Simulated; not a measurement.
# SiI4: a trial structure relaxed, part 2 of 4

Aim: relax SiI4 from this start, structure listed in a database for this formula (Pa-3, No. 205), and see where it ends.

DFT PBE, scalar-relativistic, plane waves, PAW. The steps go on from the part before.

## (3) The relaxation

input.yaml reads:

```yaml
crystal:
  lattice:
    - [12.27229368, 0.0, 0.0]
    - [0.0, 12.27229368, 0.0]
    - [0.0, 0.0, 12.27229368]
  atoms:
    - { symbol: Si, position: [0.36877402, 0.63122598, 0.13122598] }
    - { symbol: Si, position: [0.13122598, 0.13122598, 0.13122598] }
    - { symbol: Si, position: [0.86877402, 0.63122598, 0.36877402] }
    - { symbol: Si, position: [0.13122598, 0.36877402, 0.63122598] }
    - { symbol: Si, position: [0.63122598, 0.13122598, 0.36877402] }
    - { symbol: Si, position: [0.36877402, 0.86877402, 0.63122598] }
    - { symbol: Si, position: [0.86877402, 0.86877402, 0.86877402] }
    - { symbol: Si, position: [0.63122598, 0.36877402, 0.86877402] }
    - { symbol: I, position: [0.99075344, 0.74585727, 0.47659256] }
    - { symbol: I, position: [0.02340744, 0.49075344, 0.74585727] }
    - { symbol: I, position: [0.74586266, 0.24586266, 0.25413734] }
    - { symbol: I, position: [0.75414273, 0.52340744, 0.49075344] }
    - { symbol: I, position: [0.25414273, 0.52340744, 0.00924656] }
    - { symbol: I, position: [0.00924656, 0.25414273, 0.52340744] }
    - { symbol: I, position: [0.47659256, 0.99075344, 0.74585727] }
    - { symbol: I, position: [0.24586266, 0.25413734, 0.74586266] }
    - { symbol: I, position: [0.75414273, 0.97659256, 0.99075344] }
    - { symbol: I, position: [0.74585727, 0.02340744, 0.49075344] }
    - { symbol: I, position: [0.25413734, 0.75413734, 0.74586266] }
    - { symbol: I, position: [0.24585727, 0.47659256, 0.50924656] }
    - { symbol: I, position: [0.52340744, 0.49075344, 0.75414273] }
    - { symbol: I, position: [0.47659256, 0.50924656, 0.24585727] }
    - { symbol: I, position: [0.24586266, 0.24586266, 0.24586266] }
    - { symbol: I, position: [0.99075344, 0.75414273, 0.97659256] }
    - { symbol: I, position: [0.25414273, 0.97659256, 0.50924656] }
    - { symbol: I, position: [0.74586266, 0.25413734, 0.75413734] }
    - { symbol: I, position: [0.50924656, 0.24585727, 0.47659256] }
    - { symbol: I, position: [0.00924656, 0.24585727, 0.02340744] }
    - { symbol: I, position: [0.24585727, 0.02340744, 0.00924656] }
    - { symbol: I, position: [0.25413734, 0.74586266, 0.24586266] }
    - { symbol: I, position: [0.50924656, 0.25414273, 0.97659256] }
    - { symbol: I, position: [0.74585727, 0.47659256, 0.99075344] }
    - { symbol: I, position: [0.97659256, 0.99075344, 0.75414273] }
    - { symbol: I, position: [0.49075344, 0.75414273, 0.52340744] }
    - { symbol: I, position: [0.75413734, 0.74586266, 0.25413734] }
    - { symbol: I, position: [0.52340744, 0.00924656, 0.25414273] }
    - { symbol: I, position: [0.75413734, 0.75413734, 0.75413734] }
    - { symbol: I, position: [0.02340744, 0.00924656, 0.24585727] }
    - { symbol: I, position: [0.97659256, 0.50924656, 0.25414273] }
    - { symbol: I, position: [0.49075344, 0.74585727, 0.02340744] }
basis:
  ecutwfc: 420
kpoints:
  mp_grid: { grid: [2, 2, 2] }
hamiltonian:
  xc: pbe
scf:
  occupations: { method: gaussian, width: 0.02 }
output:
  forces: true
  stress: true
  eigenvalues: true
relax:
  adjacent_minimum: "off"
  f_tol: 0.01
  max_steps: 80
  cell: { stress_tol: 0.05 }
```

Launch:

```
$ dft run input.yaml --threads 4 --pin off --max-ram 10240MiB --backend cpu --events-out ev --progress --plain --runs-dir out
```

Output:

```text
Warning: RAYON_NUM_THREADS=4 ignored (pool sized by the plan → 4); use --threads N
Engine: dft, aarch64-unknown-linux-gnu
Pseudopotentials: kind: paw
Pseudopotential: Si, paw, valence charge 4, recommended cutoff 420 eV (normal), Si.paw
Pseudopotential: I, paw, valence charge 17, recommended cutoff 420 eV (normal), I.paw
Functional definition: PBE
  parameter kappa = 0.804
  parameter beta = 0.06672455060314922
  exchange = pbe_x(kappa = kappa, mu = beta*pi^2/3)
  correlation = pbe_c(beta = beta)
Crystal: 40 atoms, lattice volume = 1848.320 Å³
Basis set: ecut = 420 eV, 36137 PW (Γ), exchange–correlation on 180×180×180 points (8 copies of the dense FFT grid, shifted against one another)
Bands: 346, of which v1, the nominal top of the filled ones, is band 288 counted from 1 (287 counted from 0)
Symmetry: 24 space group operations
Space group: Pa-3 (ITA 205), of the structure as read, at distance tolerance 1.2e-4 Å
k-points: 4 of 8
Non-local potential: Si, projectors of the file, l = 0: 2, l = 1: 2, l = 2: 2
Non-local potential: I, projectors of the file, l = 0: 2, l = 1: 2, l = 2: 2, l = 3: 2
PAW form: soft (Blöchl's): semilocal exchange-correlation on the pseudo side does not see the compensation charge
PAW one-centre angular grid: Si, 110 points (default); XC on 64 Gauss nodes
PAW one-centre angular grid: I, 590 points (default); XC on 64 Gauss nodes
Initial density: superposition of atomic densities (neutral atoms: chi_scale 0, normalization atom), corrected by the library's trained network
Initial wavefunctions: pseudopotential atomic-orbital guess
Functional: x = pbe(κ = 0.804, μ = 0.2195149727645171), c = pbe(β = 0.06672455060314922)
SCF iter   1: F=—  HF=-245514.305451 eV  |F-HF|=—  |Δ(HF+E_count)|=         —  Δρ=8.34e-4  dr2=1.64e-2  ethr=1.77e-3  ⟨swp⟩=7.2  Hψ=5793  notcnv=0  defer=85
preconditioner: auto → Resta (q_TF=auto, 2.246 Å⁻¹)  ε∞=3.0  [insulator: Δε(μ)=2.848 eV  Ē_g=9.692 eV  σ=0.020 eV  W_gap=1.00  n_scr=364 (ndim 8)  ℏωp=13.8 eV  f_vac=0.182  D(μ)=0.00/eV (n_scr^D=0)  ε∞_Penn≈3.0]
SCF iter   2: F=—  HF=-245514.312267 eV  |F-HF|=—  |Δ(HF+E_count)|=   6.82e-3  Δρ=4.35e-4  dr2=4.88e-3  ethr=2.84e-6  ⟨swp⟩=3.0  Hψ=3011  notcnv=0  defer=199
SCF iter   3: F=—  HF=-245514.313392 eV  |F-HF|=—  |Δ(HF+E_count)|=   1.12e-3  Δρ=2.01e-4  dr2=5.66e-4  ethr=8.47e-7  ⟨swp⟩=2.0  Hψ=1562  notcnv=0  defer=199
SCF iter   4: F=—  HF=-245514.314245 eV  |F-HF|=—  |Δ(HF+E_count)|=   8.53e-4  Δρ=9.49e-5  dr2=1.74e-4  ethr=9.82e-8  ⟨swp⟩=2.0  Hψ=1696  notcnv=0  defer=199
SCF iter   5: F=—  HF=-245514.314469 eV  |F-HF|=—  |Δ(HF+E_count)|=   2.24e-4  Δρ=3.51e-5  dr2=4.86e-5  ethr=3.03e-8  ⟨swp⟩=2.0  Hψ=1696  notcnv=0  defer=199
SCF iter   6: F=—  HF=-245514.314864 eV  |F-HF|=—  |Δ(HF+E_count)|=   3.95e-4  Δρ=1.24e-5  dr2=7.29e-6  ethr=8.43e-9  ⟨swp⟩=2.0  Hψ=1544  notcnv=0  defer=199
SCF iter   7: F=-245514.314863 eV  HF=-245514.314863 eV  |F-HF|=5.06e-8  |Δ(HF+E_count)|=   4.88e-7  Δρ=1.74e-6  dr2=5.11e-8  ethr=1.74e-11  ⟨swp⟩=18.0  Hψ=9381  notcnv=0
SCF 1 converged in 7 iterations: F = -245514.314863 eV  dr2 = 5.11e-8
relax step   1: F+E_penalty+E_count = -245514.31486348 eV  Δ(F+E_penalty+E_count) = +0.000e0 eV  max|allowed force component| = 1.154e-1 eV/Å  Δτ_max = 0.0000 Å  P = +0.828 GPa  Ω = 1848.320 Å³  (7 SCF iters, dr2 threshold 1.00e-7 eV, accepted)
[... 14 lines left out ...]
relax step   2: F+E_penalty+E_count = -245514.66660903 eV  Δ(F+E_penalty+E_count) = -3.517e-1 eV  max|allowed force component| = 6.335e-2 eV/Å  Δτ_max = 0.1103 Å  P = +0.012 GPa  Ω = 2035.649 Å³  energy of the carried Pulay correction = -1.490e-2 eV  (7 SCF iters, dr2 threshold 1.71e-6 eV, accepted)
[... 12 lines left out ...]
relax step   3: F+E_penalty+E_count = -245514.73292972 eV  Δ(F+E_penalty+E_count) = -6.632e-2 eV  max|allowed force component| = 2.120e-2 eV/Å  Δτ_max = 0.0567 Å  P = +0.036 GPa  Ω = 2144.821 Å³  energy of the carried Pulay correction = -2.295e-2 eV  (7 SCF iters, dr2 threshold 2.51e-7 eV, accepted)
[... 13 lines left out ...]
relax step   4: F+E_penalty+E_count = -245514.74918865 eV  Δ(F+E_penalty+E_count) = -1.626e-2 eV  max|allowed force component| = 2.593e-2 eV/Å  Δτ_max = 0.0801 Å  P = +0.005 GPa  Ω = 2219.026 Å³  energy of the carried Pulay correction = -2.817e-2 eV  (8 SCF iters, dr2 threshold 2.81e-8 eV, accepted)
[... 10 lines left out ...]
relax step   5: F+E_penalty+E_count = -245514.74978292 eV  Δ(F+E_penalty+E_count) = -5.943e-4 eV  max|allowed force component| = 9.171e-3 eV/Å  Δτ_max = 0.0075 Å  P = -0.000 GPa  Ω = 2220.614 Å³  energy of the carried Pulay correction = -2.828e-2 eV  (6 SCF iters, dr2 threshold 4.20e-8 eV, accepted)
[... 13 lines left out ...]
relax step   6: F+E_penalty+E_count = -245514.78319273 eV  Δ(F+E_penalty+E_count) = -3.341e-2 eV  max|allowed force component| = 9.167e-3 eV/Å  Δτ_max = 0.0000 Å  P = +0.016 GPa  Ω = 2220.614 Å³  stress off target by 1.57e-2 GPa  SCF on the basis re-selected at this cell (its energy is not comparable with the rows above)  (9 SCF iters)
basis re-selected at this cell: Δ(F+E_penalty+E_count) = -3.341e-2 eV, ΔP = +0.016 GPa vs the last step (what re-selecting the basis moved, of the pressure what is left beyond the Pulay correction that the steps carried, after the strain that the cell walked since its last selection, with what the two solves' SCF thresholds leave and, on support functions, any second-order correction that the steps lacked; it is no measure of the basis error at this ecutwfc). This SCF's stress stands 1.57e-2 GPa from its target on what of the cell is left free (relax.cell.stress_tol is 5.00e-2 GPa) and its largest allowed force component is 9.17e-3 eV/Å (relax.f_tol is 1.00e-2 eV/Å): within both
SCF converged after 9 iterations
Free energy (F): -245514.783193 eV
Harris-Foulkes:  -245514.783193 eV  (|F-HF|=9.90e-10)
Internal energy: -245514.783193 eV  (E = F + TS)
E sigma→0 (E₀):  -245514.783193 eV
Fermi energy:    2.221359 eV
--- Per-component energies (eV) ---
  E_band       = -14511.842985
  E_kinetic    = 6342.595971
  E_local      = -80256.834179  (includes V_loc(G=0)·N_el)
  E_nonlocal   = -2713.705777
  E_hartree    = 39955.418376
  E_xc         = -4516.049310
  E_vxc        = -4455.442258  (∫ρ·V_xc dr)
  E_paw        = -158215.204577  (= ΣΔE_a)
  E_vpaw       = -13339.291234  (= ΣTr[D̂ρ^β])
  E_aug_tail   = -0.000089  (compensation charges beyond the density's cutoff)
  E_ewald      = -46111.003608
  E_smearing   = -0.000000  (= −TS)
  E_closure    = -0.000000  (closes the sum)
  Σ components = -245514.783193   (vs F -245514.783193, Δ=0.00e0)
--- Forces (eV/Å), atoms counted from 1 ---
  atom   1  Si     0.00916651    -0.00916651    -0.00916651
  atom   2  Si    -0.00916651    -0.00916651    -0.00916651
  atom   3  Si     0.00916651    -0.00916651     0.00916651
  atom   4  Si    -0.00916651     0.00916651    -0.00916651
  atom   5  Si    -0.00916651    -0.00916651     0.00916651
  atom   6  Si     0.00916651     0.00916651    -0.00916651
  atom   7  Si     0.00916651     0.00916651     0.00916651
  atom   8  Si    -0.00916651     0.00916651     0.00916651
  atom   9  I     -0.00259365    -0.00277566    -0.00220843
  atom  10  I      0.00220843    -0.00259365    -0.00277566
  atom  11  I      0.00619346     0.00619346    -0.00619346
  atom  12  I      0.00277566     0.00220843    -0.00259365
  atom  13  I      0.00277566     0.00220843     0.00259365
  atom  14  I      0.00259365     0.00277566     0.00220843
  atom  15  I     -0.00220843    -0.00259365    -0.00277566
  atom  16  I      0.00619346    -0.00619346     0.00619346
  atom  17  I      0.00277566    -0.00220843    -0.00259365
  atom  18  I     -0.00277566     0.00220843    -0.00259365
  atom  19  I     -0.00619346    -0.00619346     0.00619346
  atom  20  I     -0.00277566    -0.00220843     0.00259365
  atom  21  I      0.00220843    -0.00259365     0.00277566
  atom  22  I     -0.00220843     0.00259365    -0.00277566
  atom  23  I      0.00619346     0.00619346     0.00619346
  atom  24  I     -0.00259365     0.00277566    -0.00220843
  atom  25  I      0.00277566    -0.00220843     0.00259365
  atom  26  I      0.00619346    -0.00619346    -0.00619346
  atom  27  I      0.00259365    -0.00277566    -0.00220843
  atom  28  I      0.00259365    -0.00277566     0.00220843
  atom  29  I     -0.00277566     0.00220843     0.00259365
  atom  30  I     -0.00619346     0.00619346     0.00619346
  atom  31  I      0.00259365     0.00277566    -0.00220843
  atom  32  I     -0.00277566    -0.00220843    -0.00259365
  atom  33  I     -0.00220843    -0.00259365     0.00277566
  atom  34  I     -0.00259365     0.00277566     0.00220843
  atom  35  I     -0.00619346     0.00619346    -0.00619346
  atom  36  I      0.00220843     0.00259365     0.00277566
  atom  37  I     -0.00619346    -0.00619346    -0.00619346
  atom  38  I      0.00220843     0.00259365    -0.00277566
  atom  39  I     -0.00220843     0.00259365     0.00277566
  atom  40  I     -0.00259365    -0.00277566     0.00220843
  max |Σ_I F_I| component: 1.21e-17 eV/Å
--- Stress (GPa, compression-positive) ---
        0.015681       0.000000      -0.000000
        0.000000       0.015681       0.000000
       -0.000000       0.000000       0.015681
  P = ⅓ Tr σ = 0.0157 GPa (0.157 kbar)
--- Band table (eV) ---
  k-point 0: bands = ["-42.8969", "-42.8969", "-42.8969", "-42.8969", "-42.8969", "-42.8969", "-42.8969", "-42.8969", "-42.8961", "-42.8961", "-42.8961", "-42.8961", "-42.8961", "-42.8961", "-42.8961", "-42.8961", "-42.8961", "-42.8961", "-42.8960", "-42.8960", "-42.8960", "-42.8960", "-42.8960", "-42.8960", "-42.8731", "-42.8731", "-42.8731", "-42.8731", "-42.8731", "-42.8731", "-42.8731", "-42.8731", "-42.8166", "-42.8166", "-42.8166", "-42.8166", "-42.8166", "-42.8166", "-42.8166", "-42.8166", "-42.8166", "-42.8166", "-42.8166", "-42.8166", "-42.8166", "-42.8166", "-42.8166", "-42.8166", "-42.8164", "-42.8164", "-42.8163", "-42.8163", "-42.8163", "-42.8163", "-42.8163", "-42.8163", "-42.8146", "-42.8146", "-42.8146", "-42.8146", "-42.8146", "-42.8146", "-42.8146", "-42.8146", "-42.8146", "-42.8146", "-42.8146", "-42.8146", "-42.8146", "-42.8146", "-42.8146", "-42.8146", "-42.8145", "-42.8145", "-42.8145", "-42.8145", "-42.8145", "-42.8145", "-42.8145", "-42.8145", "-42.7906", "-42.7906", "-42.7906", "-42.7906", "-42.7906", "-42.7906", "-42.7906", "-42.7906", "-42.7906", "-42.7906", "-42.7906", "-42.7906", "-42.7906", "-42.7906", "-42.7906", "-42.7906", "-42.6054", "-42.6054", "-42.6054", "-42.6054", "-42.6054", "-42.6054", "-42.6054", "-42.6054", "-42.6054", "-42.6054", "-42.6054", "-42.6054", "-42.6054", "-42.6054", "-42.6054", "-42.6054", "-42.6054", "-42.6054", "-42.6054", "-42.6054", "-42.6054", "-42.6054", "-42.6054", "-42.6054", "-42.6053", "-42.6053", "-42.6053", "-42.6053", "-42.6053", "-42.6053", "-42.6053", "-42.6053", "-42.6053", "-42.6053", "-42.6053", "-42.6053", "-42.6053", "-42.6053", "-42.6053", "-42.6053", "-42.6053", "-42.6053", "-42.6053", "-42.6053", "-42.6053", "-42.6053", "-42.6053", "-42.6053", "-42.5775", "-42.5775", "-42.5775", "-42.5775", "-42.5775", "-42.5775", "-42.5775", "-42.5775", "-42.5775", "-42.5775", "-42.5775", "-42.5775", "-42.5775", "-42.5775", "-42.5775", "-42.5775", "-11.4244", "-11.3678", "-11.3678", "-11.3678", "-11.3593", "-11.3593", "-11.3593", "-11.3499", "-10.4275", "-10.4275", "-10.4275", "-10.4089", "-10.4089", "-10.4089", "-10.4006", "-10.3836", "-10.3836", "-10.3836", "-10.3789", "-10.3789", "-10.3709", "-10.3709", "-10.3709", "-10.3547", "-10.3547", "-10.3524", "-10.3524", "-10.3524", "-10.3410", "-10.3410", "-10.3410", "-10.3376", "-5.5377", "-5.4331", "-5.4331", "-5.4331", "-5.4190", "-5.4093", "-5.4093", "-5.4093", "-2.2048", "-2.2048", "-2.2048", "-2.1379", "-2.1379", "-2.1379", "-2.1350", "-2.1300", "-2.0689", "-2.0689", "-2.0689", "-2.0575", "-2.0575", "-2.0415", "-2.0415", "-2.0415", "-2.0190", "-2.0190", "-2.0190", "-1.9931", "-1.9931", "-1.9599", "-1.9599", "-1.9599", "-0.4584", "-0.4584", "-0.4584", "-0.2802", "-0.2802", "-0.2802", "-0.2798", "-0.2798", "-0.2379", "-0.2379", "-0.2290", "-0.2290", "-0.2290", "-0.2038", "-0.2038", "-0.2038", "-0.0949", "-0.0949", "-0.0949", "-0.0206", "-0.0183", "-0.0183", "-0.0183", "0.0670", "0.0670", "0.0670", "0.0848", "0.0848", "0.2368", "0.2368", "0.2368", "0.2480", "0.2480", "0.2480", "0.2938", "0.2938", "0.3212", "0.4703", "0.4840", "0.4840", "0.4840", "0.5405", "0.5405", "0.5405", "0.5841", "0.6024", "0.6024", "0.6024", "0.6850", "0.6850", "0.6850", "0.7270", "0.7270", "0.7270", "0.7620", "0.7620", "0.7704", "0.7704", "0.7801", "0.7801", "0.7801", "0.8206", "0.8206", "0.8206", "3.6220", "3.7403", "3.7403", "3.7403", "3.7457", "3.7457", "3.7457", "3.7801", "5.1034", "5.2873", "5.2873", "5.3341", "5.3341", "5.3341", "5.3885", "5.3885", "5.3885", "5.4712", "5.4981", "5.4981", "5.4981", "5.5301", "5.5301", "5.6051", "5.6051", "5.6051", "5.7674", "5.7674", "5.7674", "5.7762", "5.7762", "5.7762", "6.2464", "7.4062", "7.4062", "7.4062", "7.4073", "7.4073", "7.4073", "7.5449", "7.5449", "7.5449", "7.7502", "7.7502", "7.7502", "7.9511", "8.0064", "8.0064", "8.0064", "8.1153", "8.1153", "8.1153", "8.1319", "8.1319", "8.1485", "8.1485", "8.1485", "8.2275"]
[... 3 lines left out ...]
--- Relaxed structure (5 steps of the walk, 5 accepted, 1 SCFs on fresh bases) ---
  F+E_penalty+E_count = -245514.78319273 eV   max|allowed force component| = 9.167e-3 eV/Å   (the final SCF, on the basis selected at the relaxed cell)
  cell:  # Å, volume = 2220.6138 Å³
    - [13.046409588164543, 8.024708101613482e-36, 5.1358131850326295e-34]
    - [-5.055566104016494e-34, 13.046409588164543, 0.0]
    - [-1.5407439555097885e-33, 0.0, 13.046409588164543]
  atoms:
    - { symbol: Si, position: [0.36410452619663936, 0.6358954738033609, 0.13589547380336076] }
    - { symbol: Si, position: [0.13589547380336076, 0.13589547380336076, 0.13589547380336076] }
    - { symbol: Si, position: [0.8641045261966392, 0.6358954738033609, 0.36410452619663936] }
    - { symbol: Si, position: [0.13589547380336076, 0.36410452619663936, 0.6358954738033609] }
    - { symbol: Si, position: [0.6358954738033609, 0.13589547380336076, 0.36410452619663936] }
    - { symbol: Si, position: [0.36410452619663936, 0.8641045261966392, 0.6358954738033609] }
    - { symbol: Si, position: [0.8641045261966392, 0.8641045261966392, 0.8641045261966392] }
    - { symbol: Si, position: [0.6358954738033609, 0.36410452619663936, 0.8641045261966392] }
    - { symbol: I, position: [0.9844367979310706, 0.743837655682704, 0.46124909415017246] }
    - { symbol: I, position: [0.03875090584982755, 0.48443679793107053, 0.743837655682704] }
    - { symbol: I, position: [0.7443294404972854, 0.24432944049728522, 0.25567055950271483] }
    - { symbol: I, position: [0.7561623443172962, 0.5387509058498275, 0.48443679793107053] }
    - { symbol: I, position: [0.2561623443172961, 0.5387509058498275, 0.01556320206892949] }
    - { symbol: I, position: [0.015563202068929492, 0.2561623443172961, 0.5387509058498275] }
    - { symbol: I, position: [0.46124909415017246, 0.9844367979310706, 0.743837655682704] }
    - { symbol: I, position: [0.24432944049728522, 0.25567055950271483, 0.7443294404972854] }
    - { symbol: I, position: [0.7561623443172962, 0.9612490941501727, 0.9844367979310706] }
    - { symbol: I, position: [0.743837655682704, 0.03875090584982756, 0.48443679793107053] }
    - { symbol: I, position: [0.25567055950271483, 0.7556705595027147, 0.7443294404972854] }
    - { symbol: I, position: [0.2438376556827039, 0.46124909415017246, 0.5155632020689296] }
    - { symbol: I, position: [0.5387509058498275, 0.48443679793107053, 0.7561623443172962] }
    - { symbol: I, position: [0.46124909415017246, 0.5155632020689296, 0.2438376556827039] }
    - { symbol: I, position: [0.24432944049728522, 0.24432944049728522, 0.24432944049728522] }
    - { symbol: I, position: [0.9844367979310706, 0.7561623443172962, 0.9612490941501727] }
    - { symbol: I, position: [0.2561623443172961, 0.9612490941501727, 0.5155632020689296] }
    - { symbol: I, position: [0.7443294404972854, 0.25567055950271483, 0.7556705595027147] }
    - { symbol: I, position: [0.5155632020689296, 0.2438376556827039, 0.46124909415017246] }
    - { symbol: I, position: [0.01556320206892949, 0.2438376556827039, 0.03875090584982755] }
    - { symbol: I, position: [0.2438376556827039, 0.03875090584982755, 0.015563202068929492] }
    - { symbol: I, position: [0.25567055950271483, 0.7443294404972854, 0.24432944049728522] }
    - { symbol: I, position: [0.5155632020689296, 0.2561623443172961, 0.9612490941501727] }
    - { symbol: I, position: [0.743837655682704, 0.46124909415017246, 0.9844367979310706] }
    - { symbol: I, position: [0.9612490941501727, 0.9844367979310706, 0.7561623443172962] }
    - { symbol: I, position: [0.48443679793107053, 0.7561623443172962, 0.5387509058498275] }
    - { symbol: I, position: [0.7556705595027147, 0.7443294404972854, 0.25567055950271483] }
    - { symbol: I, position: [0.5387509058498275, 0.015563202068929492, 0.2561623443172961] }
    - { symbol: I, position: [0.7556705595027147, 0.7556705595027147, 0.7556705595027147] }
    - { symbol: I, position: [0.03875090584982755, 0.015563202068929492, 0.2438376556827039] }
    - { symbol: I, position: [0.9612490941501727, 0.5155632020689296, 0.2561623443172961] }
    - { symbol: I, position: [0.48443679793107053, 0.743837655682704, 0.03875090584982756] }
```

Wall time 9.4 min (4 threads of Arm Neoverse V2, shared host); peak memory 8.1 GiB.

Step by step:

```csv
step,E - E(step 1) (eV/cell),largest force component (eV/Å),pressure (GPa),volume (Å³)
1,0.0000,0.1154,0.83,1848.32
2,-0.3517,0.0634,0.01,2035.65
3,-0.4181,0.0212,0.04,2144.82
4,-0.4343,0.0259,0.00,2219.03
5,-0.4349,0.0092,0.00,2220.61
6,-0.4683,0.0092,0.02,2220.61
```

Step 1 is the start. Step 6 repeats the geometry before it on a plane-wave basis chosen anew for that cell, so its energy need not be comparable with the rows above.

|  | before | after | change |
| --- | --- | --- | --- |
| a (Å) | 12.272 | 13.046 | +6.3 % |
| b (Å) | 12.272 | 13.046 | +6.3 % |
| c (Å) | 12.272 | 13.046 | +6.3 % |
| volume (Å³/atom) | 46.21 | 55.52 | +20.1 % |
| shortest distance (Å) | 2.437 | 2.450 | +0.6 % |
| space group (0.01 Å) | Pa-3 | Pa-3 | same |

The end holds layers, chains or molecules that no bond joins, and this functional has no dispersion term, so the space between them comes out too large.

Forces and stress were held to the start's 24 operations: a distortion of lower symmetry was not tested.

(Part 2 of 4 ends here.)
